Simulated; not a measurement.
# Sn4Se3S: properties of a relaxed candidate

This session takes a relaxed cell of Sn4Se3S and sets out to compute bands, density of states and charges and get the carriers' masses.

Program: an electronic-structure code. Level of theory: DFT PBE, scalar-relativistic, plane waves, PAW. These are calculated values, not measurements.

## (1) The structure to begin with

Symmetry: Amm2, No. 38, orthorhombic system. Conventional cell: a = 8.515 Å, b = 4.252 Å, c = 11.968 Å, α = 90.00°, β = 90.00°, γ = 90.00°. Around Sn (site symmetry mm2) lie 5 Se at 2.74 to 3.02 Å. Sn (site symmetry mm2) is surrounded by 1 S at 2.60 Å and 4 Se at 3.01 Å. Sn (site symmetry m) has 3 Se at 2.74 to 3.07 Å and 2 S at 2.97 Å as nearest neighbours. Around Se (site symmetry mm2) lie 5 Sn at 2.74 to 3.07 Å. Se (site symmetry m) is surrounded by 5 Sn at 2.74 to 3.02 Å. Around S (site symmetry mm2) lie 5 Sn at 2.60 to 2.97 Å.

As a file:

```cif
data_structure
_symmetry_space_group_name_H-M 'P 1'
_symmetry_Int_Tables_number 1
_cell_length_a 8.5148
_cell_length_b 6.3503
_cell_length_c 6.3503
_cell_angle_alpha 39.118
_cell_angle_beta 90.000
_cell_angle_gamma 90.000
_cell_volume 216.63
loop_
_atom_site_label
_atom_site_type_symbol
_atom_site_fract_x
_atom_site_fract_y
_atom_site_fract_z
_atom_site_occupancy
Sn1 Sn 0.00000 0.13100 0.13100 1
Sn2 Sn 0.50000 0.12974 0.12974 1
Sn3 Sn 0.74081 0.87236 0.87236 1
Sn4 Sn 0.25919 0.87236 0.87236 1
Se1 Se 0.00000 0.35982 0.35982 1
Se2 Se 0.74907 0.64381 0.64381 1
Se3 Se 0.25093 0.64381 0.64381 1
S1 S 0.50000 0.34709 0.34709 1
```

The cell was relaxed beforehand at this level, from a generated guess; it needn't be the stable form of this composition. At a tolerance of 0.02 Å it has space group Amm2 (No. 38); it has 27.08 Å³/atom, an uncorrected energy of -0.43 eV/atom over the elements.

## (2) Electronic structure at the relaxed geometry

File input.yaml:

```yaml
crystal:
  lattice:
    - [8.514837774, 0.0, 0.0]
    - [0.0, 2.1258984509, 5.9838315064]
    - [0.0, -2.1258984509, 5.9838315064]
  atoms:
    - { symbol: Sn, position: [0.0, 0.131002893, 0.131002893] }
    - { symbol: Sn, position: [0.5, 0.1297382047, 0.1297382047] }
    - { symbol: Sn, position: [0.7408057135, 0.8723611415, 0.8723611415] }
    - { symbol: Sn, position: [0.2591942865, 0.8723611415, 0.8723611415] }
    - { symbol: Se, position: [0.0, 0.3598182775, 0.3598182775] }
    - { symbol: Se, position: [0.7490748967, 0.6438134298, 0.6438134298] }
    - { symbol: Se, position: [0.2509251033, 0.6438134298, 0.6438134298] }
    - { symbol: S, position: [0.5, 0.3470914821, 0.3470914821] }
basis:
  ecutwfc: 420
kpoints:
  mp_grid: { grid: [4, 10, 10] }
  band_path:
    path:
      - [[0.0, 0.0, 0.0], [0.0, 0.5, 0.5], [0.0, 0.71844513, 0.28155487]]
      - [[0.0, 0.28155487, -0.28155487], [0.0, 0.0, 0.0], [0.5, 0.0, 0.0], [0.5, 0.28155487, -0.28155487]]
      - [[0.5, 0.71844513, 0.28155487], [0.5, 0.5, 0.5], [0.0, 0.5, 0.5]]
      - [[0.0, 0.0, 0.0], [0.0, 0.5, 0.0], [0.5, 0.5, 0.0], [0.5, 0.0, 0.0], [0.5, 0.5, 0.5]]
    npoints: 14
hamiltonian:
  xc: pbe
scf:
  occupations: { method: gaussian, width: 0.02 }
  n_extra_bands: 20
output:
  forces: true
  stress: true
  eigenvalues: true
  populations: true
  dos: { projected: true, de: 0.02, nscf_kmesh: { grid: [6, 15, 15] } }
  bader: true
  write_density: true
  write_potential: true
  elf: true
  volumetric_format: npy
```

On the command line:

```
$ dft run input.yaml --threads 1 --pin off --max-ram 2560MiB --backend cpu --events-out ev --progress --plain --runs-dir out
```

Output:

```text
Warning: RAYON_NUM_THREADS=1 ignored (pool sized by the plan → 1); use --threads N
scf.n_extra_bands = 20 over 55 filled bands (N_el = 110.0): the run solves 75 bands
Engine: dft, x86_64-unknown-linux-gnu
Pseudopotentials: kind: paw
Pseudopotential: Sn, paw, valence charge 14, recommended cutoff 420 eV (normal), Sn.paw
Pseudopotential: Se, paw, valence charge 16, recommended cutoff 420 eV (normal), Se.paw
Pseudopotential: S, paw, valence charge 6, recommended cutoff 420 eV (normal), S.paw
Functional definition: PBE
  parameter kappa = 0.804
  parameter beta = 0.06672455060314922
  exchange = pbe_x(kappa = kappa, mu = beta*pi^2/3)
  correlation = pbe_c(beta = beta)
Crystal: 8 atoms, lattice volume = 216.635 Å³
Basis set: ecut = 420 eV, 4241 PW (Γ), exchange–correlation on 120×90×90 points (8 copies of the dense FFT grid, shifted against one another)
Bands: 75, of which v1, the nominal top of the filled ones, is band 55 counted from 1 (54 counted from 0)
Symmetry: 4 space group operations
Space group: Amm2 (ITA 38), of the structure as read, at distance tolerance 6.0e-5 Å
k-points: 93 of 400 (time reversal used)
Non-local potential: Sn, projectors of the file, l = 0: 2, l = 1: 2, l = 2: 2, l = 3: 2
Non-local potential: Se, projectors of the file, l = 0: 2, l = 1: 2, l = 2: 3, l = 3: 1
Non-local potential: S, projectors of the file, l = 0: 2, l = 1: 2, l = 2: 2
PAW form: soft (Blöchl's): semilocal exchange-correlation on the pseudo side does not see the compensation charge
PAW one-centre angular grid: Sn, 590 points (default); XC on 64 Gauss nodes
PAW one-centre angular grid: Se, 590 points (default); XC on 64 Gauss nodes
PAW one-centre angular grid: S, 110 points (default); XC on 64 Gauss nodes
Initial density: superposition of atomic densities (neutral atoms: chi_scale 0, normalization atom), corrected by the library's trained network
Initial wavefunctions: pseudopotential atomic-orbital guess
Functional: x = pbe(κ = 0.804, μ = 0.2195149727645171), c = pbe(β = 0.06672455060314922)
SCF iter   1: F=—  HF=-41409.549773 eV  |F-HF|=—  |Δ(HF+E_count)|=         —  Δρ=1.09e-3  dr2=2.14e-3  ethr=1.77e-3  ⟨swp⟩=6.0  Hψ=27930  notcnv=0  defer=596
preconditioner: auto → Resta (q_TF=auto, 2.437 Å⁻¹)  ε∞=2.5  [insulator: Δε(μ)=0.449 eV  Ē_g=18.373 eV  σ=0.020 eV  W_gap=1.00  n_scr=54 (ndim 8)  ℏωp=22.6 eV  f_vac=0.001  D(μ)=0.00/eV (n_scr^D=0)  ε∞_Penn≈2.5]
SCF iter   2: F=—  HF=-41409.547709 eV  |F-HF|=—  |Δ(HF+E_count)|=   2.06e-3  Δρ=6.69e-4  dr2=9.77e-4  ethr=1.95e-6  ⟨swp⟩=2.1  Hψ=13697  notcnv=0  defer=1117
SCF iter   3: F=—  HF=-41409.547977 eV  |F-HF|=—  |Δ(HF+E_count)|=   2.68e-4  Δρ=2.74e-4  dr2=1.60e-4  ethr=8.88e-7  ⟨swp⟩=2.0  Hψ=9414  notcnv=0  defer=1117
SCF iter   4: F=—  HF=-41409.548092 eV  |F-HF|=—  |Δ(HF+E_count)|=   1.15e-4  Δρ=6.84e-5  dr2=1.21e-5  ethr=1.46e-7  ⟨swp⟩=2.0  Hψ=7554  notcnv=0  defer=1117
SCF iter   5: F=—  HF=-41409.548124 eV  |F-HF|=—  |Δ(HF+E_count)|=   3.26e-5  Δρ=2.84e-5  dr2=1.30e-6  ethr=1.10e-8  ⟨swp⟩=2.0  Hψ=10809  notcnv=0  defer=1117
SCF iter   6: F=—  HF=-41409.548123 eV  |F-HF|=—  |Δ(HF+E_count)|=   1.03e-6  Δρ=9.96e-6  dr2=2.08e-7  ethr=1.18e-9  ⟨swp⟩=2.0  Hψ=10809  notcnv=0  defer=1117
SCF iter   7: F=-41409.548123 eV  HF=-41409.548123 eV  |F-HF|=4.15e-10  |Δ(HF+E_count)|=   1.91e-8  Δρ=1.31e-6  dr2=5.88e-9  ethr=9.09e-11  ⟨swp⟩=17.8  Hψ=55754  notcnv=0
SCF 1 converged in 7 iterations: F = -41409.548123 eV  dr2 = 5.88e-9
NSCF: frozen V_eff on 158 k-points
NSCF: frozen V_eff on 256 k-points
SCF converged after 7 iterations
Free energy (F): -41409.548123 eV
Harris-Foulkes:  -41409.548123 eV  (|F-HF|=4.15e-10)
Internal energy: -41409.548123 eV  (E = F + TS)
E sigma→0 (E₀):  -41409.548123 eV
Fermi energy:    8.556714 eV
--- Per-component energies (eV) ---
  E_band       = -1564.910104
  E_kinetic    = 1200.109668
  E_local      = -11619.345046  (includes V_loc(G=0)·N_el)
  E_nonlocal   = -1889.969046
  E_hartree    = 6130.007596
  E_xc         = -1941.629572
  E_vxc        = -766.660308  (∫ρ·V_xc dr)
  E_paw        = -22867.071356  (= ΣΔE_a)
  E_vpaw       = -749.059807  (= ΣTr[D̂ρ^β])
  E_aug_tail   = -0.001821  (compensation charges beyond the density's cutoff)
  E_ewald      = -10421.648547
  E_smearing   = -0.000000  (= −TS)
  E_closure    = 0.000000  (closes the sum)
  Σ components = -41409.548123   (vs F -41409.548123, Δ=0.00e0)
--- Forces (eV/Å), atoms counted from 1 ---
  atom   1  Sn     0.00000000    -0.00000000     0.00222426
  atom   2  Sn     0.00000000    -0.00000000     0.00682150
  atom   3  Sn     0.00316730     0.00000000    -0.00195682
  atom   4  Sn    -0.00316730     0.00000000    -0.00195682
  atom   5  Se     0.00000000     0.00000000    -0.00123759
  atom   6  Se    -0.00010006     0.00000000     0.00152700
  atom   7  Se     0.00010006     0.00000000     0.00152700
  atom   8  S      0.00000000    -0.00000000    -0.00692860
  max |Σ_I F_I| component: 1.99e-5 eV/Å
--- Stress (GPa, compression-positive) ---
       -0.000593       0.000000       0.000000
        0.000000      -0.000511       0.000000
        0.000000       0.000000      -0.025223
  P = ⅓ Tr σ = -0.0088 GPa (-0.088 kbar)
--- Band table (eV; the first three rows and the last of 93) ---
  k-point 0: bands = ["-38.9578", "-38.9577", "-38.9568", "-38.9568", "-38.9554", "-38.9553", "-38.9542", "-38.9542", "-38.9531", "-38.9531", "-38.8801", "-38.8779", "-38.8740", "-38.8723", "-38.8710", "-13.0815", "-13.0736", "-13.0724", "-13.0658", "-13.0452", "-13.0351", "-13.0339", "-13.0324", "-13.0303", "-13.0275", "-13.0050", "-13.0008", "-12.9931", "-12.9924", "-12.9674", "-12.9561", "-12.9556", "-12.9533", "-12.9393", "-12.9386", "-5.2209", "-4.3468", "-4.1697", "-3.7739", "1.2200", "1.2975", "2.3533", "3.1186", "3.5234", "4.9224", "5.0018", "5.0509", "5.2446", "6.0746", "6.5868", "6.6447", "6.6750", "7.7011", "7.9597", "8.2236", "9.2964", "9.3064", "10.0258", "10.0637", "11.9817", "12.3591", "12.3811", "13.0110", "13.0355", "13.1598", "13.2698", "13.2956", "13.6992", "14.5647", "14.8934", "16.9873", "17.0421", "17.2297", "17.3911", "17.5135"]
  k-point 1: bands = ["-38.9578", "-38.9577", "-38.9568", "-38.9568", "-38.9554", "-38.9553", "-38.9542", "-38.9542", "-38.9531", "-38.9531", "-38.8801", "-38.8779", "-38.8740", "-38.8723", "-38.8710", "-13.0805", "-13.0749", "-13.0712", "-13.0665", "-13.0444", "-13.0358", "-13.0339", "-13.0323", "-13.0301", "-13.0279", "-13.0039", "-13.0018", "-12.9932", "-12.9920", "-12.9669", "-12.9556", "-12.9554", "-12.9536", "-12.9397", "-12.9386", "-5.1683", "-4.3168", "-4.1421", "-3.7783", "1.2688", "1.3430", "2.1378", "2.8747", "3.6178", "4.9906", "5.0061", "5.0818", "5.3772", "6.1714", "6.2282", "6.5038", "6.6271", "7.4698", "7.5761", "7.7244", "9.7026", "9.7590", "10.7662", "10.8241", "11.4649", "12.1878", "12.5213", "12.7807", "12.9439", "12.9448", "13.0725", "13.2155", "13.6289", "14.6444", "14.9108", "16.4866", "16.7963", "17.0110", "17.0744", "17.6209"]
  k-point 2: bands = ["-38.9578", "-38.9578", "-38.9568", "-38.9568", "-38.9554", "-38.9553", "-38.9542", "-38.9542", "-38.9531", "-38.9531", "-38.8801", "-38.8779", "-38.8740", "-38.8723", "-38.8709", "-13.0784", "-13.0781", "-13.0683", "-13.0681", "-13.0423", "-13.0372", "-13.0340", "-13.0319", "-13.0300", "-13.0290", "-13.0044", "-13.0013", "-12.9952", "-12.9892", "-12.9654", "-12.9551", "-12.9548", "-12.9537", "-12.9405", "-12.9388", "-5.0170", "-4.2360", "-4.0684", "-3.7979", "1.4135", "1.4788", "1.6556", "2.3311", "3.9359", "4.8172", "4.8441", "5.2668", "5.5803", "5.7288", "5.9227", "6.5313", "6.6607", "6.8080", "7.0720", "7.6466", "10.4740", "10.7520", "10.8619", "11.5534", "11.7714", "11.8441", "12.0402", "12.2671", "12.5382", "12.8168", "12.8242", "13.1277", "13.8632", "15.0449", "15.1403", "15.8496", "16.0924", "16.1510", "17.0558", "17.6743"]
  k-point 92: bands = ["-38.9578", "-38.9578", "-38.9568", "-38.9568", "-38.9554", "-38.9554", "-38.9542", "-38.9542", "-38.9531", "-38.9531", "-38.8801", "-38.8779", "-38.8740", "-38.8723", "-38.8710", "-13.0785", "-13.0749", "-13.0705", "-13.0685", "-13.0422", "-13.0395", "-13.0332", "-13.0308", "-13.0281", "-13.0276", "-13.0029", "-13.0014", "-12.9952", "-12.9946", "-12.9648", "-12.9559", "-12.9546", "-12.9529", "-12.9410", "-12.9388", "-4.7722", "-4.7248", "-4.0956", "-3.9643", "0.8501", "0.9499", "1.9933", "2.1076", "5.2660", "5.5435", "5.7228", "5.7343", "6.0080", "6.2080", "6.6771", "6.9748", "7.5097", "7.6465", "7.8212", "7.8336", "9.2431", "9.2987", "9.6405", "9.6817", "11.0082", "11.1121", "12.2788", "12.2866", "12.3153", "12.3287", "12.7134", "12.9398", "14.2119", "14.2313", "15.1329", "15.1932", "15.6577", "15.7316", "15.8742", "15.9270"]
--- Löwdin populations: 8 sites ---
  site symbol       q [e]
     0     Sn     13.6198
     1     Sn     13.5973
     2     Sn     13.5800
     3     Sn     13.5800
     4     Se     16.3351
     5     Se     16.3108
     6     Se     16.3108
     7      S      6.4040
  spilling = 0.002383 (of n_electrons = 110.000000)
--- Bader charges: 8 sites ---
  site symbol  charge [e]  shift [e]
     0     Sn      0.8520     0.0003
     1     Sn      0.8878     0.0003
     2     Sn      0.8962     0.0003
     3     Sn      0.8963     0.0003
     4     Se     -0.8549     0.0003
     5     Se     -0.8480     0.0003
     6     Se     -0.8480     0.0003
     7      S     -0.9813     0.0003
  estimated error of the sums over rays = 3.6e-4 e
```

It took 23 min on 1 thread of Intel Xeon at 2.50GHz (Skylake/Cascade Lake), shared host; peak memory 2.3 GiB.

Per atom:

| atom | Löwdin electrons | Bader charge (e) | Bader volume (Å³) |
| --- | --- | --- | --- |
| Sn1 | 13.62 | +0.85 | 24.6 |
| Sn2 | 13.60 | +0.89 | 24.3 |
| Sn3 | 13.58 | +0.90 | 24.7 |
| Sn4 | 13.58 | +0.90 | 24.7 |
| Se5 | 16.34 | -0.85 | 30.8 |
| Se6 | 16.31 | -0.85 | 30.1 |
| Se7 | 16.31 | -0.85 | 30.1 |
| S8 | 6.40 | -0.98 | 27.5 |

The Löwdin counts miss 0.26 of the 110 electrons, which the atomic orbitals do not span, so they are no charges.

From bands.tsv, the levels nearest the gap at the path's corners, in eV from the valence-band top:

| point | band 52 | band 53 | band 54 | band 55 | band 56 | band 57 | band 58 | band 59 |
| --- | --- | --- | --- | --- | --- | --- | --- | --- |
| Γ | -1.75 | -0.72 | -0.46 | -0.20 | 0.87 | 0.88 | 1.60 | 1.64 |
| Y | -1.69 | -1.00 | -0.91 | -0.69 | 0.35 | 1.40 | 1.46 | 2.04 |
| C0 | -1.79 | -1.77 | -1.11 | -0.15 | 0.94 | 1.17 | 1.57 | 2.01 |
| Σ0 | -1.79 | -1.77 | -1.11 | -0.15 | 0.94 | 1.17 | 1.57 | 2.01 |
| Γ | -1.75 | -0.72 | -0.46 | -0.20 | 0.87 | 0.88 | 1.60 | 1.64 |
| Z | -1.31 | -1.11 | -1.02 | -0.95 | 2.44 | 2.49 | 2.50 | 2.52 |
| A0 | -1.67 | -1.52 | -1.41 | -1.30 | 1.06 | 1.09 | 3.02 | 3.24 |
| E0 | -1.67 | -1.52 | -1.41 | -1.30 | 1.06 | 1.09 | 3.02 | 3.24 |
| T | -0.91 | -0.78 | -0.60 | -0.59 | 0.82 | 0.87 | 1.22 | 1.26 |
| Y | -1.69 | -1.00 | -0.91 | -0.69 | 0.35 | 1.40 | 1.46 | 2.04 |
| Γ | -1.75 | -0.72 | -0.46 | -0.20 | 0.87 | 0.88 | 1.60 | 1.64 |
| S | -1.79 | -1.70 | -0.70 | -0.31 | 1.19 | 1.23 | 1.33 | 2.23 |
| R | -2.09 | -2.08 | -1.61 | -1.39 | 2.02 | 2.19 | 2.71 | 2.91 |
| Z | -1.31 | -1.11 | -1.02 | -0.95 | 2.44 | 2.49 | 2.50 | 2.52 |
| T | -0.91 | -0.78 | -0.60 | -0.59 | 0.82 | 0.87 | 1.22 | 1.26 |

Highest filled and lowest empty level along the path:

```
distance (1/Å)  highest filled (eV)  lowest empty (eV)
          0.00                -0.20               0.87
          0.15                -0.34               1.02
          0.30                -0.57               1.30
          0.45                -0.68               0.59
          0.62                -0.62               0.36
          0.80                -0.87               0.52
          0.99                -0.47               0.99
          1.17                -0.15               0.94
          1.35                -0.38               0.82
          1.59                -0.70               1.24
          1.82                -0.73               1.47
          2.03                -0.21               0.85
          2.13                -0.38               1.09
          2.24                -0.70               1.65
          2.35                -0.94               2.33
          2.55                -0.68               1.63
          2.79                -0.74               1.41
          3.03                -1.36               1.84
          3.20                -1.30               1.06
          3.39                -0.57               0.61
          3.57                -0.59               0.86
          3.76                -0.49               0.84
          3.90                -0.32               0.72
          4.01                -0.01               0.47
          4.11                -0.48               0.40
          4.22                -0.69               0.35
          4.39                -0.71               1.34
          4.61                -0.74               1.66
          4.83                -0.24               0.99
          5.03                -0.32               1.13
          5.13                -0.62               1.19
          5.24                -0.98               1.81
          5.35                -1.36               2.02
          5.54                -1.13               2.04
          5.76                -0.56               1.37
          5.99                -0.70               1.63
          6.19                -0.92               2.43
          6.34                -0.70               1.96
          6.49                -0.57               1.44
          6.64                -0.60               0.88
```

States per cell in windows of 1 eV, from dos.tsv and pdos.tsv (zero at the valence-band top):

| from | to | total | Sn 5s | Sn 5p | Se 4p | S 3p |
| --- | --- | --- | --- | --- | --- | --- |
| -7 | -6 | 3.96 | 2.50 | 0.13 | 0.75 | 0.27 |
| -6 | -5 | 0.66 | 0.33 | 0.04 | 0.12 | 0.04 |
| -5 | -4 | 2.61 | 0.10 | 1.00 | 1.08 | 0.40 |
| -4 | -3 | 5.22 | 0.15 | 1.67 | 2.31 | 1.01 |
| -3 | -2 | 6.66 | 0.32 | 1.48 | 3.38 | 1.33 |
| -2 | -1 | 5.83 | 0.64 | 0.99 | 3.25 | 0.83 |
| -1 | 0 | 3.61 | 0.70 | 0.55 | 1.80 | 0.46 |
| 0 | 1 | 0.68 | 0.06 | 0.46 | 0.06 | 0.02 |
| 1 | 2 | 4.38 | 0.16 | 3.17 | 0.45 | 0.17 |
| 2 | 3 | 5.20 | 0.14 | 3.53 | 0.82 | 0.27 |
| 3 | 4 | 5.61 | 0.12 | 3.41 | 1.02 | 0.30 |
| 4 | 5 | 6.18 | 0.07 | 3.55 | 1.11 | 0.33 |
| 5 | 6 | 3.74 | 0.01 | 1.43 | 0.58 | 0.15 |

Below -7 eV lie 81 or so more states.

Axes a, b and c in the maps are those of this run's conventional cell (a, b, c = 8.515, 4.252, 11.968 Å).

Density in a lattice plane of the grid's cell (edges 8.51 and 11.97 Å, at 0.000 of the third edge), which holds Sn and Se and S.

Values in e/Å³, 12 rows by 8 columns:
```
 0.04  0.21  4.29  0.34  0.04  0.34  4.29  0.21
 0.04  0.20  5.65  0.34  0.05  0.34  5.65  0.20
 0.03  0.10  0.39  0.12  0.03  0.12  0.39  0.10
 0.05  0.40 21.47  0.42  0.05  0.42 21.47  0.40
 0.04  0.22  1.43  0.23  0.04  0.23  1.43  0.22
 0.06  0.04  0.05  0.03  0.03  0.03  0.05  0.04
 1.87  0.24  0.04  0.16  0.77  0.16  0.04  0.24
18.87  0.40  0.05  0.41  0.22  0.41  0.05  0.40
 0.38  0.11  0.03  0.12  0.48  0.12  0.03  0.11
 7.10  0.28  0.05  0.27  6.69  0.27  0.05  0.28
 3.83  0.25  0.04  0.25  4.09  0.25  0.04  0.25
 0.10  0.07  0.11  0.08  0.11  0.08  0.11  0.07
```
Columns run along the first of these edges and rows up along the second, over one cell in 8 and 12 even steps from the bottom left corner. Atoms in the plane (fractional): Sn at (0.00, 0.13), Sn at (0.50, 0.13), Sn at (0.74, 0.87), Sn at (0.26, 0.87), Se at (0.00, 0.36), Se at (0.75, 0.64), Se at (0.25, 0.64), S at (0.50, 0.35).

ELF in the same plane.

Values, 12 rows by 8 columns:
```
0.04 0.36 0.12 0.38 0.04 0.38 0.12 0.36
0.05 0.25 0.07 0.29 0.05 0.29 0.07 0.25
0.02 0.27 0.66 0.29 0.02 0.29 0.66 0.27
0.06 0.73 0.25 0.73 0.06 0.73 0.25 0.73
0.04 0.66 0.81 0.68 0.04 0.68 0.81 0.66
0.21 0.04 0.17 0.03 0.06 0.03 0.17 0.04
0.79 0.69 0.04 0.59 0.87 0.59 0.04 0.69
0.28 0.73 0.06 0.78 0.02 0.78 0.06 0.73
0.63 0.26 0.02 0.27 0.71 0.27 0.02 0.26
0.04 0.27 0.06 0.27 0.04 0.27 0.06 0.27
0.14 0.37 0.05 0.37 0.12 0.37 0.05 0.37
0.45 0.13 0.48 0.18 0.50 0.18 0.48 0.13
```
Columns run along the first of these edges and rows up along the second, over one cell in 8 and 12 even steps from the bottom left corner. Atoms in the plane (fractional): Sn at (0.00, 0.13), Sn at (0.50, 0.13), Sn at (0.74, 0.87), Sn at (0.26, 0.87), Se at (0.00, 0.36), Se at (0.75, 0.64), Se at (0.25, 0.64), S at (0.50, 0.35).

Both are smooth fields of the valence electrons: close to the nuclei they are not physical.

The highest ELF values outside the cores: 0.88 in the shell around S, 0.8 Å from S; 0.82 in the shell around Se, 0.9 Å from Se; 0.59 beside Sn, off the lines to its neighbours, 1.4 Å from Sn.

(Continued in part 2 of 2.)
